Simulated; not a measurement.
# C₂H₅BS: a spread of methods and bases

Aim: run C₂H₅BS under a spread of inputs, and see what each costs and gives.

The runs use an electronic-structure code, Gaussian basis; the settings change from run to run.

## Step 1: The relaxed structure

The geometry comes from an earlier relaxation with PBE0-D4 in a triple-zeta def2 set; it is a stationary point, not always the lowest conformer.

SMILES `B1CSC1`, 9 atoms, charge 0, spin multiplicity 1.

Atoms are counted from 1 here; the program's logs count them from 0.

Bond lengths: B1–C2 1.570 Å, B1–C4 1.570 Å, B1–H5 1.198 Å, C2–S3 1.830 Å, C2–H6 1.094 Å, C2–H7 1.094 Å, S3–C4 1.830 Å, C4–H8 1.094 Å, C4–H9 1.094 Å. Angles: C2–B1–C4 99.5°, C2–B1–H5 130.2°, C4–B1–H5 130.2°, B1–C2–S3 89.3°, B1–C2–H6 115.6°, B1–C2–H7 115.7°, S3–C2–H6 114.0°, S3–C2–H7 113.9°, H6–C2–H7 107.7°, C2–S3–C4 81.8°, B1–C4–S3 89.3°, B1–C4–H8 115.6°, B1–C4–H9 115.7°, S3–C4–H8 114.0°, S3–C4–H9 113.9°, H8–C4–H9 107.7°.

As a file:

```xyz
9
charge 0, multiplicity 1
B    -0.39811    0.50822   -0.45472
C     1.13061    0.46299   -0.09800
S     0.83083   -1.04158    0.90037
C    -0.88840   -0.75287    0.34249
H    -1.01011    1.27614   -1.14022
H     1.80961    0.30910   -0.94232
H     1.50768    1.31139    0.48126
H    -1.30221   -1.56483   -0.26338
H    -1.59139   -0.55486    1.15742
```

## Step 2: revPBE0/def2-SVP

Set apart from the defaults: multiplicity 3, high accuracy, the search for lower states set to light.

Input file in.yaml:

```yaml
crystal:
  periodic: [false, false, false]
  atoms:
    - {symbol: B, position_ang: [-0.398111, 0.508221, -0.454724]}
    - {symbol: C, position_ang: [1.130607, 0.462986, -0.098004]}
    - {symbol: S, position_ang: [0.830828, -1.041577, 0.900370]}
    - {symbol: C, position_ang: [-0.888400, -0.752867, 0.342489]}
    - {symbol: H, position_ang: [-1.010114, 1.276144, -1.140216]}
    - {symbol: H, position_ang: [1.809612, 0.309103, -0.942322]}
    - {symbol: H, position_ang: [1.507683, 1.311385, 0.481264]}
    - {symbol: H, position_ang: [-1.302212, -1.564832, -0.263375]}
    - {symbol: H, position_ang: [-1.591394, -0.554862, 1.157420]}
basis:
  gaussian: {orbitals: def2-SVP}
magnetization: {spin_polarized: true, initial_magnetization: 2}
hamiltonian: {xc: {name: revPBE0}}
accuracy: high
scf: {lower_state_search: light}
```

Command:

```bash
dft run in.yaml --threads 2 --pin off --events-out ev --progress --plain --max-ram 4352MiB
```

The log of the run:

```text
Functional definition: revPBE0
  name "revPBE0"
  cite "Zhang & Yang, Phys. Rev. Lett. 80, 890 (1998) doi:10.1103/PhysRevLett.80.890"
  cite "Adamo & Barone, J. Chem. Phys. 110, 6158 (1999) doi:10.1063/1.478522"
  cite "Perdew, Burke & Ernzerhof, Phys. Rev. Lett. 77, 3865 (1996) doi:10.1103/PhysRevLett.77.3865"
  parameter a = 0.25
  parameter kappa = 1.245
  parameter beta = 0.06672455060314922
  exchange = (1 - a)*pbe_x(kappa = kappa, mu = beta*pi^2/3) + a*exact_x
  correlation = pbe_c(beta = beta)
2024 factors; integrals over basis functions are off by at most 3.8e-9 eV
mean field evaluation 1: about -13643.9109 eV, gradient 4.2e1 eV
mean field evaluation 2: about -13614.2657 eV, gradient 7.8e1 eV
mean field evaluation 4: about -13653.8135 eV, gradient 4.2e0 eV
mean field evaluation 8: about -13654.1288 eV, gradient 1.2e-1 eV
mean field evaluation 16: about -13654.1289 eV, gradient 2.9e-3 eV
mean field evaluation 32: about -13654.1290 eV, gradient 2.7e-7 eV
mean field -13654.12895182 eV, -501.7799838784 hartree, gradient 7.5e-8 eV, S^2 2.010907; 6 other end points of the search recorded, 0 dependent functions left out
reference -13654.12895507 eV, -501.7799839978 hartree; 20, 18 occupied and 65, 67 virtual orbitals, 2024 factors
Total energy: -13654.12895507 eV, -501.7799839978 hartree
```

It took 12 s on 2 threads of Arm Neoverse V2, shared host; peak memory 0.4 GiB.

⟨S²⟩ 2.011.

## Step 3: BLYP/def2-SVPD

Changes to in.yaml since step 2:

```diff
@@ -13,6 +13,3 @@
 basis:
-  gaussian: {orbitals: def2-SVP}
-magnetization: {spin_polarized: true, initial_magnetization: 2}
-hamiltonian: {xc: {name: revPBE0}}
-accuracy: high
-scf: {lower_state_search: light}
+  gaussian: {orbitals: def2-SVPD}
+hamiltonian: {xc: {name: BLYP}}
```

Launched as before.

The log of the run:

```text
Functional definition: BLYP
  name "BLYP"
  cite "Becke, Phys. Rev. A 38, 3098 (1988) doi:10.1103/PhysRevA.38.3098"
  cite "Lee, Yang & Parr, Phys. Rev. B 37, 785 (1988) doi:10.1103/PhysRevB.37.785"
  parameter beta = 0.0042
  parameter a = 0.04918
  parameter b = 0.132
  parameter c = 0.2533
  parameter d = 0.349
  exchange = b88_x(beta = beta)
  correlation = lyp_c(a = a, b = b, c = c, d = d)
1087 factors; their error is unknown
mean field evaluation 1: about -13647.5256 eV, gradient 6.8e1 eV
mean field evaluation 2: about -13620.3423 eV, gradient 1.1e2 eV
mean field evaluation 4: about -13659.0828 eV, gradient 5.6e0 eV
mean field evaluation 8: about -13659.1841 eV, gradient 2.4e-1 eV
mean field evaluation 16: about -13659.1436 eV, gradient 1.2e-4 eV
mean field -13659.14364110 eV, -501.9642703103 hartree, gradient 1.3e-5 eV, S^2 0.000000; 0 other end points of the search recorded, 0 dependent functions left out
reference -13659.14401096 eV, -501.9642839025 hartree; 19, 19 occupied and 108, 108 virtual orbitals, 1087 factors
Total energy: -13659.14401096 eV, -501.9642839025 hartree
```

Run time: 2 s. Hardware: 2 threads of Arm Neoverse V2, shared host.

## Step 4: wB97X/6-31G*

Options: density fitting with def2-universal-jkfit, high accuracy.

Changes to in.yaml since step 3:

```diff
@@ -13,3 +13,4 @@
 basis:
-  gaussian: {orbitals: def2-SVPD}
-hamiltonian: {xc: {name: BLYP}}
+  gaussian: {orbitals: "6-31G*", fitting: {mean_field: def2-universal-jkfit}}
+hamiltonian: {xc: {name: wB97X}}
+accuracy: high
```

Same command.

The log of the run (excerpt; [...] marks lines left out):

```text
Functional definition: wB97X
  name "wB97X"
  cite "Chai & Head-Gordon, J. Chem. Phys. 128, 084106 (2008) doi:10.1063/1.2834918"
  cite "Becke, J. Chem. Phys. 107, 8554 (1997) doi:10.1063/1.475007"
[...]
  # The coefficients of nought are those of the uniform gas.
[...]
      + exact_x_lr(omega)
[...]
      + integral(e_c_pw_opposite_spin*poly(b97_u_opposite, 1, cos1, cos2, cos3, cos4))
443 factors; integrals over basis functions are off by at most 6.8e-2 eV
443 factors; integrals over basis functions are off by at most 9.5e-9 eV
[...]
mean field -13664.96687939 eV, -502.1782703704 hartree, gradient 7.2e-8 eV, S^2 0.000000; 0 other end points of the search recorded, 0 dependent functions left out
reference -13664.96687720 eV, -502.1782702900 hartree; 19, 19 occupied and 55, 55 virtual orbitals, 443 factors
Total energy: -13664.96687720 eV, -502.1782702900 hartree
```

Wall time 9.5 s (2 threads of Arm Neoverse V2, shared host); peak memory 0.34 GiB.

## Step 5: B2PLYP/6-31G

Options: atoms shaken by 0.08 Å.

Input file in.yaml:

```yaml
crystal:
  periodic: [false, false, false]
  atoms:
    - {symbol: B, position_ang: [-0.505399, 0.426426, -0.466800]}
    - {symbol: C, position_ang: [1.072583, 0.459338, -0.188469]}
    - {symbol: S, position_ang: [0.848772, -1.040443, 0.938640]}
    - {symbol: C, position_ang: [-0.968301, -0.687043, 0.370286]}
    - {symbol: H, position_ang: [-0.825830, 1.208317, -1.205501]}
    - {symbol: H, position_ang: [1.795633, 0.309567, -0.922230]}
    - {symbol: H, position_ang: [1.577321, 1.262152, 0.456234]}
    - {symbol: H, position_ang: [-1.412541, -1.532958, -0.346435]}
    - {symbol: H, position_ang: [-1.587967, -0.535240, 1.137065]}
basis:
  gaussian: {orbitals: 6-31G}
hamiltonian: {xc: {name: B2PLYP}}
output: {forces: true}
```

The command is unchanged.

The log of the run (excerpt; [...] marks lines left out):

```text
Functional definition: B2PLYP
  name "B2PLYP"
  cite "Grimme, J. Chem. Phys. 124, 034108 (2006) doi:10.1063/1.2148954"
  cite "Becke, Phys. Rev. A 38, 3098 (1988) doi:10.1103/PhysRevA.38.3098"
  cite "Lee, Yang & Parr, Phys. Rev. B 37, 785 (1988) doi:10.1103/PhysRevB.37.785"
[...]
680 factors; integrals over basis functions are off by at most 1.9e-4 eV
[...]
mean field -13651.45606326 eV, -501.6817570354 hartree, gradient 5.1e-6 eV, S^2 0.000000; 0 other end points of the search recorded, 0 dependent functions left out
8 core orbitals not correlated: weight in the atoms' cores, before any rotation towards them, 1.000 or more for the frozen orbitals, at most 0.000 for the correlated occupied ones
reference -13651.45618912 eV, -501.6817616608 hartree; 11, 11 occupied and 31, 31 virtual orbitals, 680 factors
second order -9.61712938 eV of doubles, -0.00000000 eV of singles
[...]
Total energy: -13654.05281405 eV, -501.7771858670 hartree
Atom 0 at    -0.505399     0.426426    -0.466800 Å, force     3.341783     2.530210    -0.876166 eV/Å
Atom 1 at     1.072583     0.459338    -0.188469 Å, force     0.098924     1.327910     2.616411 eV/Å
Atom 2 at     0.848772    -1.040443     0.938640 Å, force    -0.185406    -1.423122     0.704084 eV/Å
Atom 3 at    -0.968301    -0.687043     0.370286 Å, force     0.791543    -4.353231    -3.120718 eV/Å
Atom 4 at    -0.825830     1.208317    -1.205501 Å, force    -1.813944     1.039655    -1.374080 eV/Å
Atom 5 at     1.795633     0.309567    -0.922230 Å, force     0.994773    -0.546366    -1.955561 eV/Å
Atom 6 at     1.577321     1.262152     0.456234 Å, force    -1.291152    -0.469238    -0.830908 eV/Å
Atom 7 at    -1.412541    -1.532958    -0.346435 Å, force     0.828828     1.427606     1.646778 eV/Å
Atom 8 at    -1.587967    -0.535240     1.137065 Å, force    -2.765348     0.466576     3.190160 eV/Å
Dipole moment:    -0.248303     0.239900    -0.225387 e Å
```

It took 2.3 s on 2 threads of Arm Neoverse V2, shared host.

Largest force 5.414 eV/Å, dipole 1.98 D.

## Step 6: revPBE/aug-cc-pVTZ

This run has charge -1, multiplicity 2, finite nuclei.

Input file in.yaml:

```yaml
crystal:
  periodic: [false, false, false]
  atoms:
    - {symbol: B, position_ang: [-0.398111, 0.508221, -0.454724]}
    - {symbol: C, position_ang: [1.130607, 0.462986, -0.098004]}
    - {symbol: S, position_ang: [0.830828, -1.041577, 0.900370]}
    - {symbol: C, position_ang: [-0.888400, -0.752867, 0.342489]}
    - {symbol: H, position_ang: [-1.010114, 1.276144, -1.140216]}
    - {symbol: H, position_ang: [1.809612, 0.309103, -0.942322]}
    - {symbol: H, position_ang: [1.507683, 1.311385, 0.481264]}
    - {symbol: H, position_ang: [-1.302212, -1.564832, -0.263375]}
    - {symbol: H, position_ang: [-1.591394, -0.554862, 1.157420]}
basis:
  gaussian: {orbitals: aug-cc-pVTZ, nuclear_model: gaussian}
total_charge: -1
magnetization: {spin_polarized: true, initial_magnetization: 1}
hamiltonian: {xc: {name: revPBE}}
output: {forces: true}
```

Launched as before.

The log of the run (excerpt; [...] marks lines left out):

```text
Functional definition: revPBE
  name "revPBE"
  cite "Zhang & Yang, Phys. Rev. Lett. 80, 890 (1998) doi:10.1103/PhysRevLett.80.890"
  cite "Perdew, Burke & Ernzerhof, Phys. Rev. Lett. 77, 3865 (1996) doi:10.1103/PhysRevLett.77.3865"
[...]
1286 factors; their error is unknown
[...]
a density is far from that of the atoms, so the factors are made again for it
1748 factors; integrals over basis functions are off by at most 8.1e-4 eV
[...]
mean field -13664.87606359 eV, -502.1749329513 hartree, gradient 2.7e-6 eV, S^2 0.752514; 0 other end points of the search recorded, 0 dependent functions left out
[...]
reference -13664.87612137 eV, -502.1749350745 hartree; 20, 19 occupied and 283, 284 virtual orbitals, 1748 factors
Total energy: -13664.87612137 eV, -502.1749350745 hartree
Atom 0 at    -0.398111     0.508221    -0.454724 Å, force    -0.475108     0.729610    -0.163748 eV/Å
Atom 1 at     1.130607     0.462986    -0.098004 Å, force     0.383066     0.512415    -0.090832 eV/Å
Atom 2 at     0.830828    -1.041577     0.900370 Å, force     0.397845    -0.496145     0.454070 eV/Å
Atom 3 at    -0.888400    -0.752867     0.342489 Å, force    -0.625930    -0.095091     0.129438 eV/Å
Atom 4 at    -1.010114     1.276144    -1.140216 Å, force    -0.126199     0.102578    -0.295317 eV/Å
Atom 5 at     1.809612     0.309103    -0.942322 Å, force     0.483932    -0.156705    -0.315508 eV/Å
Atom 6 at     1.507683     1.311385     0.481264 Å, force     0.226737     0.073613     0.192357 eV/Å
Atom 7 at    -1.302212    -1.564832    -0.263375 Å, force    -0.166124    -0.548188    -0.173698 eV/Å
Atom 8 at    -1.591394    -0.554862     1.157420 Å, force    -0.098220    -0.122086     0.263239 eV/Å
Dipole moment:     0.849555    -1.205681     0.565761 e Å
```

It took 98 s on 2 threads of Arm Neoverse V2, shared host; peak memory 1.6 GiB.

Largest force 0.886 eV/Å, ⟨S²⟩ 0.753.

[end of part 1 of 2]
